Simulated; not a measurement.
# K on Pt (111), part 3 of 4

Aim: for Pt, find where and how strongly K adsorbs.

DFT PBE, scalar-relativistic, plane waves, PAW.

## (4) K put at a bridge (Pt-Pt) site

Contents of input.yaml:

```yaml
crystal:
  lattice:
    - [5.6145890053, 0.0, 0.0]
    - [-2.8072945027, 4.8623767104, 0.0]
    - [0.0, 0.0, 25.8764390892]
  atoms:
    - { symbol: Pt, position: [0.3333333333, 0.1666666667, 0.3284841462] }
    - { symbol: Pt, position: [0.3333333333, 0.6666666667, 0.3284841462] }
    - { symbol: Pt, position: [0.8333333333, 0.1666666667, 0.3284841462] }
    - { symbol: Pt, position: [0.8333333333, 0.6666666667, 0.3284841462] }
    - { symbol: Pt, position: [0.6666666667, 0.3333333333, 0.4170645863] }
    - { symbol: Pt, position: [0.6666666667, 0.8333333333, 0.4170645863] }
    - { symbol: Pt, position: [0.1666666667, 0.3333333333, 0.4170645863] }
    - { symbol: Pt, position: [0.1666666667, 0.8333333333, 0.4170645863] }
    - { symbol: Pt, position: [0.0, 0.5, 0.5045507018] }
    - { symbol: Pt, position: [0.0, 0.0, 0.5045507018] }
    - { symbol: Pt, position: [0.5, 0.5, 0.5045507018] }
    - { symbol: Pt, position: [0.5, 0.0, 0.5045507018] }
    - { symbol: Pt, position: [0.3333333333, 0.6666666667, 0.5934219931] }
    - { symbol: Pt, position: [0.3333333333, 0.1666666667, 0.5934219931] }
    - { symbol: Pt, position: [0.8333333333, 0.6666666667, 0.5934219931] }
    - { symbol: Pt, position: [0.8333333333, 0.1666666667, 0.5934219931] }
    - { symbol: K, position: [0.0833333333, 0.1666666667, 0.7132220934] }
basis:
  ecutwfc: 420
kpoints:
  mp_grid: { grid: [6, 6, 1] }
hamiltonian:
  xc: pbe
scf:
  occupations: { method: gaussian, width: 0.1 }
output:
  forces: true
  eigenvalues: true
  write_density: true
  write_potential: true
  elf: true
  volumetric_format: npy
relax:
  adjacent_minimum: "off"
  f_tol: 0.03
  max_steps: 70
  constraints: [{ sites: [0, 1, 2, 3, 4, 5, 6, 7] }]
efield:
  axis: 3
  dipole_correction: true
```

Run with:

```
$ dft run input.yaml --threads 4 --pin off --max-ram 10240MiB --backend cpu --events-out ev --progress --plain --runs-dir out
```

Standard output:

```text
Warning: RAYON_NUM_THREADS=4 ignored (pool sized by the plan → 4); use --threads N
Engine: dft, x86_64-unknown-linux-gnu
Pseudopotentials: kind: paw
Pseudopotential: Pt, paw, valence charge 18, recommended cutoff 420 eV (normal), Pt.paw
Pseudopotential: K, paw, valence charge 9, recommended cutoff 420 eV (normal), K.paw
Functional definition: PBE
  parameter kappa = 0.804
  parameter beta = 0.06672455060314922
  exchange = pbe_x(kappa = kappa, mu = beta*pi^2/3)
  correlation = pbe_c(beta = beta)
Crystal: 17 atoms, lattice volume = 706.433 Å³
Basis set: ecut = 420 eV, 13779 PW (Γ), exchange–correlation on 80×80×360 points (8 copies of the dense FFT grid, shifted against one another)
Bands: 179, of which v1, the nominal top of the filled ones, is band 149 counted from 1 (148 counted from 0)
Symmetry: 2 space group operations
Space group: Cm (ITA 8), of the structure as read, at distance tolerance 8.9e-5 Å
k-points: 13 of 36 (time reversal used)
Non-local potential: Pt, projectors of the file, l = 0: 3, l = 1: 2, l = 2: 2, l = 3: 1
Non-local potential: K, projectors of the file, l = 0: 3, l = 1: 2, l = 2: 2
PAW form: soft (Blöchl's): semilocal exchange-correlation on the pseudo side does not see the compensation charge
PAW one-centre angular grid: Pt, 590 points (default); XC on 64 Gauss nodes
PAW one-centre angular grid: K, 110 points (default); XC on 64 Gauss nodes
Initial density: superposition of atomic densities (neutral atoms: chi_scale 0, normalization atom), corrected by the library's trained network
Initial wavefunctions: pseudopotential atomic-orbital guess
Functional: x = pbe(κ = 0.804, μ = 0.2195149727645171), c = pbe(β = 0.06672455060314922)
SCF iter   1: F=—  HF=-201902.617957 eV  |F-HF|=—  |Δ(HF+E_count)|=         —  Δρ=8.80e-3  dr2=5.98e0  ethr=1.77e-3  p=0.561 e·Å  D=1.44e-1 V/Å  ΔV_dip=-3.72 eV  dr2_dipole=4.26e-1  V_vac-E_F(+/−)=1.45/5.18 eV  ⟨swp⟩=7.5  Hψ=9637  notcnv=0  defer=88
efield: sawtooth ramp at fractional position 0.9709 (placed from the atoms, in the widest stretch of the axis that holds none; the zero of the levels goes with the place), width 0.1000; the density the first Hamiltonian is built on has a dipole p = 0.561 e·Å; the dipole correction subtracts the counter field D = 1.44e-1 V/Å, which shifts the + side's vacuum level by -3.72 eV against the − side's; the planar-averaged density in the ramp window peaks in size at 5.5e-5 e/Å³
preconditioner: auto → LDOS  [metal: Δε(μ)=0.014 eV  Ē_g=6.569 eV  σ=0.100 eV  W_gap=0.08  n_scr=162 (ndim 8)  ℏωp=18.1 eV  f_vac=0.564  D(μ)=26.18/eV (n_scr^D=206)  β→1.0]
SCF iter   2: F=—  HF=-201902.522545 eV  |F-HF|=—  |Δ(HF+E_count)|=   9.54e-2  Δρ=3.59e-3  dr2=2.04e-1  ethr=1.77e-3  p=0.578 e·Å  D=1.48e-1 V/Å  ΔV_dip=-3.83 eV  dr2_dipole=5.48e-3  V_vac-E_F(+/−)=1.87/5.71 eV  ⟨swp⟩=2.0  Hψ=2749  notcnv=0  defer=201
SCF iter   3: F=—  HF=-201902.526185 eV  |F-HF|=—  |Δ(HF+E_count)|=   3.64e-3  Δρ=1.81e-3  dr2=1.90e-1  ethr=6.86e-5  p=0.552 e·Å  D=1.41e-1 V/Å  ΔV_dip=-3.66 eV  dr2_dipole=4.45e-5  V_vac-E_F(+/−)=1.90/5.56 eV  ⟨swp⟩=2.0  Hψ=3325  notcnv=0  defer=216
SCF iter   4: F=—  HF=-201902.513052 eV  |F-HF|=—  |Δ(HF+E_count)|=   1.31e-2  Δρ=8.10e-4  dr2=1.14e-2  ethr=6.41e-5  p=0.563 e·Å  D=1.44e-1 V/Å  ΔV_dip=-3.73 eV  dr2_dipole=2.70e-4  V_vac-E_F(+/−)=1.94/5.67 eV  ⟨swp⟩=2.0  Hψ=3228  notcnv=0  defer=216
SCF iter   5: F=—  HF=-201902.512673 eV  |F-HF|=—  |Δ(HF+E_count)|=   3.80e-4  Δρ=3.05e-4  dr2=4.48e-3  ethr=3.85e-6  p=0.558 e·Å  D=1.43e-1 V/Å  ΔV_dip=-3.70 eV  dr2_dipole=1.46e-4  V_vac-E_F(+/−)=1.95/5.65 eV  ⟨swp⟩=2.6  Hψ=3806  notcnv=0  defer=200
SCF iter   6: F=—  HF=-201902.512477 eV  |F-HF|=—  |Δ(HF+E_count)|=   1.96e-4  Δρ=1.32e-4  dr2=1.27e-3  ethr=1.51e-6  p=0.558 e·Å  D=1.43e-1 V/Å  ΔV_dip=-3.70 eV  dr2_dipole=8.36e-5  V_vac-E_F(+/−)=1.95/5.65 eV  ⟨swp⟩=1.7  Hψ=2625  notcnv=0  defer=200
SCF iter   7: F=—  HF=-201902.512450 eV  |F-HF|=—  |Δ(HF+E_count)|=   2.68e-5  Δρ=4.52e-5  dr2=6.33e-5  ethr=4.28e-7  p=0.557 e·Å  D=1.43e-1 V/Å  ΔV_dip=-3.69 eV  dr2_dipole=2.51e-5  V_vac-E_F(+/−)=1.96/5.65 eV  ⟨swp⟩=2.0  Hψ=2610  notcnv=0  defer=200
SCF iter   8: F=-201902.512455 eV  HF=-201902.512460 eV  |F-HF|=5.38e-6  |Δ(HF+E_count)|=   1.03e-5  Δρ=1.35e-5  dr2=7.22e-6  ethr=7.58e-9  p=0.557 e·Å  D=1.43e-1 V/Å  ΔV_dip=-3.69 eV  dr2_dipole=5.02e-6  V_vac-E_F(+/−)=1.96/5.65 eV  ⟨swp⟩=22.5  Hψ=23831  notcnv=0
WARN: efield: at this solve's end the planar-averaged density reaches 5.28e-5 e/Å³ inside the ramp window [0.9322, 0.1095] (bound 1e-5 e/Å³); the window's nearer edge stands 5.67 Å from this solve's nearest atom along the axis. Its work functions, free energy, forces, stress, dipole, levels and responses can be off, and this figure does not tell by how much. A short vacuum, a low `basis.ecutwfc` or `basis.ecutrho_ratio` and negative occupations (`scf.occupations.method`) can put density there. See the manual's quickstart, § The vacuum guard
SCF 1 converged in 8 iterations: F = -201902.512455 eV  dr2 = 7.22e-6
  Residual-converged pass: ⟨swp⟩=1.0  Hψ=2379  notcnv=0  max |occ|·‖R‖ = 7.0e-9 eV (tolerance 1.0e-8 eV)  dr2=7.22e-6  dr2_onsite=5.70e-8  max |Δocc| = 2.0e-10
relax step   1: F+E_penalty+E_count = -201902.51245473 eV  Δ(F+E_penalty+E_count) = +0.000e0 eV  max|allowed force component| = 6.807e-1 eV/Å  Δτ_max = 0.0000 Å  (8 SCF iters, dr2 threshold 2.25e-5 eV, accepted)
[... from here on, the SCF cycles and remarks between the steps are left out ...]
relax step   2: F+E_penalty+E_count = -201902.59410239 eV  Δ(F+E_penalty+E_count) = -8.165e-2 eV  max|allowed force component| = 5.792e-1 eV/Å  Δτ_max = 0.0926 Å  (7 SCF iters, dr2 threshold 2.90e-5 eV, accepted)
relax step   3: F+E_penalty+E_count = -201902.67650055 eV  Δ(F+E_penalty+E_count) = -8.240e-2 eV  max|allowed force component| = 1.984e-1 eV/Å  Δτ_max = 0.1949 Å  (8 SCF iters, dr2 threshold 2.10e-5 eV, accepted)
relax step   4: F+E_penalty+E_count = -201902.68635374 eV  Δ(F+E_penalty+E_count) = -9.853e-3 eV  max|allowed force component| = 1.278e-1 eV/Å  Δτ_max = 0.1476 Å  (11 SCF iters, dr2 threshold 4.62e-6 eV, accepted)
relax step   5: F+E_penalty+E_count = -201902.69092664 eV  Δ(F+E_penalty+E_count) = -4.573e-3 eV  max|allowed force component| = 6.091e-2 eV/Å  Δτ_max = 0.1972 Å  (11 SCF iters, dr2 threshold 1.92e-6 eV, accepted)
relax step   6: F+E_penalty+E_count = -201902.69564930 eV  Δ(F+E_penalty+E_count) = -4.723e-3 eV  max|allowed force component| = 2.266e-2 eV/Å  Δτ_max = 0.1774 Å  (12 SCF iters, accepted)
relax step   7: F+E_penalty+E_count = -201902.70003347 eV  Δ(F+E_penalty+E_count) = -4.384e-3 eV  max|allowed force component| = 2.203e-2 eV/Å  Δτ_max = 0.1947 Å  (9 SCF iters, accepted)
relax step   8: F+E_penalty+E_count = -201902.70251754 eV  Δ(F+E_penalty+E_count) = -2.484e-3 eV  max|allowed force component| = 1.605e-2 eV/Å  Δτ_max = 0.1977 Å  (9 SCF iters, accepted)
relax step   9: F+E_penalty+E_count = -201902.66203594 eV  Δ(F+E_penalty+E_count) = +4.048e-2 eV  max|allowed force component| = 3.484e-1 eV/Å  Δτ_max = 0.1562 Å  (13 SCF iters, rejected (line search))
relax step  10: F+E_penalty+E_count = -201902.70263711 eV  Δ(F+E_penalty+E_count) = -1.196e-4 eV  max|allowed force component| = 1.814e-2 eV/Å  Δτ_max = 0.0758 Å  (12 SCF iters, accepted)
WARN: The output density's exchange-correlation potential varies sharply where the density is thin. Do not read a vacuum level from v_tot or v_xc, or from such a field of the output density. On a cell that repeats whose density bears no net charge and no dipole along the vacuum's axis use v_es (v_loc + v_h of the components); under efield.dipole_correction with no amplitude use v_es + v_field, which holds any external_charges[].barrier, or the levels of the report's work_function block, which leave it out; under a non-zero efield.amplitude the vacuum is tilted and has no level; on a cell that repeats and bears such a dipole with no correction it is tilted too, and efield.dipole_correction with no amplitude gives each side of its ramp a level where efield: is served; in a cell that repeats whose density bears a net charge (total_charge, or a fill off its count) it is curved and has none; of a slab under crystal.periodic whose density bears no net charge use v_es, which has a level on each side, short of where the two are joined; of another it falls or rises all the way out and has none; of a slab beside external_charges read slab_vacuum_level instead, which it has where they leave it neutral. The grid or the basis barely resolves most such structure, and the values can differ between equally converged runs; as a rule a tighter scf.convergence.dr2_threshold does not remove it. Where the density itself ripples (under the LDA too) a higher basis.ecutwfc lessens it. The files hold the spikes' plane waves up to the density's cutoff. Files: v_tot_of_output_density and the like, and their columns of v_z.tsv (output.write_potential); v_xc_of_output_density and the like, and their columns of v_comp_z.tsv (output.write_potential_components). Measured: with its Gaussian average of σ = 0.25 Å subtracted twice, the exchange-correlation potential is over 0.1 eV at 288 of the grid points where the equally averaged density (valence and model cores) is under 1e-3 e/Å³, and 0.360 eV at the most among them, at an averaged density of 6.1e-8 e/Å³. The input density's (outcome.potential() and, of a run that writes arrays, v_tot and v_xc) is over 0.1 eV, so measured, at 4 points of its own thin density, 0.104 eV at the most. See output.write_potential in the manual, Limitations
SCF converged after 12 iterations
Free energy (F): -201902.702637 eV
Harris-Foulkes:  -201902.702637 eV  (|F-HF|=6.32e-8)
Internal energy: -201902.559616 eV  (E = F + TS)
E sigma→0 (E₀):  -201902.631126 eV
Entropy (-TS):   -0.143021 eV (-8.413 meV/atom)
Fermi energy:    6.075516 eV
Dipole field:    D = 0.165116 V/Å  (p = 0.644610 e·Å, saw-weighted, corrected)
Work function:   Φ+ = 1.3618 eV   Φ− = 5.6351 eV
Levels:          The Fermi level and band energies are counted from a zero that moves with the ramp; work functions are not
Vacuum region:   at the solve's end the planar-averaged density reaches 1.91e-5 e/Å³ inside the ramp window [0.9322, 0.1095] (bound 1e-5 e/Å³)
--- Per-component energies (eV) ---
  E_band       = -7012.601431
  E_kinetic    = 10432.201418
  E_local      = -530648.819956  (includes V_loc(G=0)·N_el)
  E_nonlocal   = 3213.352941
  E_hartree    = 259779.961593
  E_xc         = -4310.387867
  E_vxc        = -4991.862282  (∫ρ·V_xc dr)
  E_paw        = -152045.255493  (= ΣΔE_a)
  E_vpaw       = -4644.169109  (= ΣTr[D̂ρ^β])
  E_aug_tail   = 0.003250  (compensation charges beyond the density's cutoff)
  E_efield     = 0.053218  (sawtooth field / dipole correction)
  E_vefield    = 66.620191  (∫n·V_field dr)
  E_ewald      = 211676.331280
  E_smearing   = -0.143021  (= −TS)
  E_closure    = 0.000000  (closes the sum)
  Σ components = -201902.702637   (vs F -201902.702637, Δ=0.00e0)
--- Forces (eV/Å), atoms counted from 1 ---
  atom   1  Pt    -0.00561436    -0.00474722    -0.05210730
  atom   2  Pt     0.00000000    -0.00302843    -0.06628689
  atom   3  Pt     0.00561436    -0.00474722    -0.05210730
  atom   4  Pt    -0.00000000     0.00273874    -0.05525268
  atom   5  Pt    -0.00000000     0.00077101     0.07166066
  atom   6  Pt     0.00125226     0.01146484     0.05306182
  atom   7  Pt    -0.00000000     0.00067636     0.04943661
  atom   8  Pt    -0.00125226     0.01146484     0.05306182
  atom   9  Pt    -0.00166093     0.00285308     0.00409872
  atom  10  Pt     0.00000000    -0.00868551     0.00065237
  atom  11  Pt     0.00166093     0.00285308     0.00409872
  atom  12  Pt     0.00000000    -0.00544916    -0.00394643
  atom  13  Pt     0.00000000    -0.00901048     0.00644357
  atom  14  Pt     0.00351643    -0.00009223    -0.01814095
  atom  15  Pt    -0.00000000     0.00310357     0.01726656
  atom  16  Pt    -0.00351643    -0.00009223    -0.01814095
  atom  17  K      0.00000000    -0.00006161     0.00606361
  max |Σ_I F_I| component: 1.38e-4 eV/Å
--- Band table (eV; the first three rows and the last of 13) ---
  k-point 0: bands = ["-92.2959", "-92.2791", "-92.2760", "-92.2701", "-92.2640", "-92.2482", "-92.2395", "-92.2363", "-91.8774", "-91.8590", "-91.8524", "-91.8202", "-91.8026", "-91.8017", "-91.8008", "-91.7797", "-46.6939", "-46.6889", "-46.6888", "-46.6655", "-46.6633", "-46.6535", "-46.6357", "-46.5077", "-46.5068", "-46.5059", "-46.4516", "-46.4488", "-46.4466", "-46.4447", "-46.4412", "-46.4398", "-46.4210", "-46.3906", "-46.3896", "-46.3878", "-46.3598", "-46.3579", "-46.3277", "-46.3171", "-46.3160", "-46.3027", "-46.2973", "-46.2730", "-46.2717", "-46.2716", "-46.1052", "-46.0916", "-46.0837", "-46.0525", "-46.0515", "-46.0514", "-46.0022", "-46.0009", "-45.9750", "-45.9744", "-45.8850", "-45.8598", "-45.8504", "-45.8292", "-45.8011", "-45.8005", "-45.7993", "-45.7609", "-25.3171", "-8.8577", "-8.8209", "-8.8198", "-3.2067", "-1.9028", "-0.7994", "-0.6996", "-0.4623", "-0.4619", "-0.4407", "-0.3057", "-0.2826", "-0.2811", "0.1426", "0.1452", "0.1647", "0.3906", "0.4172", "0.4205", "0.4915", "0.4935", "0.4951", "1.2737", "1.2842", "1.2858", "2.2328", "2.2424", "2.2425", "2.3919", "2.3966", "2.4001", "2.4497", "2.5583", "2.5957", "2.5963", "2.7010", "2.7015", "2.8344", "2.8550", "2.8598", "3.0980", "3.0981", "3.1964", "3.1971", "3.2969", "3.4422", "3.4460", "3.4732", "3.9286", "3.9353", "3.9428", "3.9961", "4.0029", "4.0325", "4.5609", "4.5743", "4.8920", "4.8921", "5.0230", "5.1198", "5.1200", "5.1256", "5.2685", "5.2704", "5.2812", "5.5632", "5.5650", "5.7846", "5.7863", "5.8226", "5.9315", "5.9340", "5.9488", "6.0368", "6.0440", "6.1610", "6.1639", "6.1645", "6.1870", "6.3326", "6.3343", "6.3381", "6.5598", "6.5786", "6.5823", "6.6234", "6.6269", "6.6271", "6.6541", "6.9400", "6.9566", "6.9592", "7.8549", "8.3220", "8.3256", "8.3381", "8.7106", "8.7221", "8.7587", "9.0192", "9.0196", "9.0334", "9.4016", "10.5338", "10.5582", "10.6458", "11.1819", "11.2001", "11.3645", "11.6182", "11.6791", "11.6899", "11.9111", "11.9200"]
[... 3 lines left out ...]
--- Relaxed structure (10 steps of the walk, 9 accepted, 0 SCFs on fresh bases) ---
  F+E_penalty+E_count = -201902.70263711 eV   max|allowed force component| = 1.814e-2 eV/Å
  atoms:
    - { symbol: Pt, position: [0.3333333333499999, 0.1666666667, 0.3284841462] }
    - { symbol: Pt, position: [0.33333333335, 0.6666666667, 0.3284841462] }
    - { symbol: Pt, position: [0.83333333335, 0.1666666667, 0.3284841462] }
    - { symbol: Pt, position: [0.8333333333499999, 0.6666666667, 0.3284841462] }
    - { symbol: Pt, position: [0.66666666665, 0.3333333333, 0.4170645863] }
    - { symbol: Pt, position: [0.6666666666499999, 0.8333333333000001, 0.4170645863] }
    - { symbol: Pt, position: [0.16666666664999996, 0.3333333333, 0.4170645863] }
    - { symbol: Pt, position: [0.16666666665000002, 0.8333333333000001, 0.4170645863] }
    - { symbol: Pt, position: [0.0019816794660720283, 0.5015745736152514, 0.5048979606053555] }
    - { symbol: Pt, position: [0.0006577213392939308, 0.0013154426785879252, 0.5050642407553521] }
    - { symbol: Pt, position: [0.4995928941491793, 0.5015745736152513, 0.5048979606053555] }
    - { symbol: Pt, position: [0.4999079203732789, -0.00018415925344194607, 0.5050403316666381] }
    - { symbol: Pt, position: [0.33442948452917615, 0.6688589690583523, 0.5963125809188506] }
    - { symbol: Pt, position: [0.33746511696787285, 0.1702652951838008, 0.594153635483851] }
    - { symbol: Pt, position: [0.8324871664874025, 0.6649743329748052, 0.593652839532638] }
    - { symbol: Pt, position: [0.832800178215928, 0.1702652951838008, 0.594153635483851] }
    - { symbol: K, position: [-0.002705884234893962, -0.005411768469787928, 0.6976936689296295] }
```

Run time: 10 min. Hardware: 4 threads of Intel Xeon Platinum 8259CL at 2.50GHz (Skylake/Cascade Lake), shared host; peak memory 3.2 GiB.

The steps of the relaxation:

```
step  E - E(step 1) (eV/cell)  largest force component (eV/Å)
   1                   0.0000                          0.6807
   2                  -0.0816                          0.5792
   3                  -0.1640                          0.1984
   4                  -0.1739                          0.1278
   5                  -0.1785                          0.0609
   6                  -0.1832                          0.0227
   7                  -0.1876                          0.0220
   8                  -0.1901                          0.0160
   9                  -0.1496                          0.3484
  10                  -0.1902                          0.0181
```

Step 1 is the start. Step 9 was tried and not accepted.

Read from this run: work function 1.36 eV (top face), 5.64 eV (bottom face); dipole along +c 0.645 e·Å per cell.

The maps below are laid out on this run's own conventional cell (a, b, c = 9.725, 5.615, 25.876 Å).

Density in a lattice plane of the grid's cell (edges 9.72 and 25.88 Å, at 0.000 of the third edge), which holds Pt and K.

Ten even steps from '0' (0.00 e/Å³) to '9' (11.62 e/Å³):
```
0000000000
0000000000
0000000000
0000000000
0000000000
3000000000
0000000000
0007300073
0000000000
9000090000
0010000100
0250002500
0003100031
0001000010
0000000000
0000000000
0000000000
0000000000
0000000000
0000000000
```
Columns run along the first of these edges and rows up along the second, over one cell in 10 and 20 even steps from the bottom left corner. Atoms in the plane (fractional): Pt at (0.33, 0.33), Pt at (0.83, 0.33), Pt at (0.67, 0.42), Pt at (0.17, 0.42), Pt at (0.00, 0.51), Pt at (0.50, 0.51), Pt at (0.33, 0.60), Pt at (0.83, 0.59), K at (1.00, 0.70).

ELF in the same plane.

Ten even steps from ' ' (0.00) to '@' (0.78):
```
                    
                    
                    
                    
==                  
##@@  ....        @@
....::----::::::--..
------%%##------%%##
--::..------::..----
%%------==%%------==
::--==::::::--==::::
::**%%::--::**%%::--
::----##++::----##++
------**==------**==
      ..        ..  
                    
                    
                    
                    
                    
```
Columns run along the first of these edges and rows up along the second, over one cell in 10 and 20 even steps from the bottom left corner. Atoms in the plane (fractional): Pt at (0.33, 0.33), Pt at (0.83, 0.33), Pt at (0.67, 0.42), Pt at (0.17, 0.42), Pt at (0.00, 0.51), Pt at (0.50, 0.51), Pt at (0.33, 0.60), Pt at (0.83, 0.59), K at (1.00, 0.70).

Both are smooth fields of the valence electrons: close to the nuclei they are not physical.

[end of part 3 of 4]
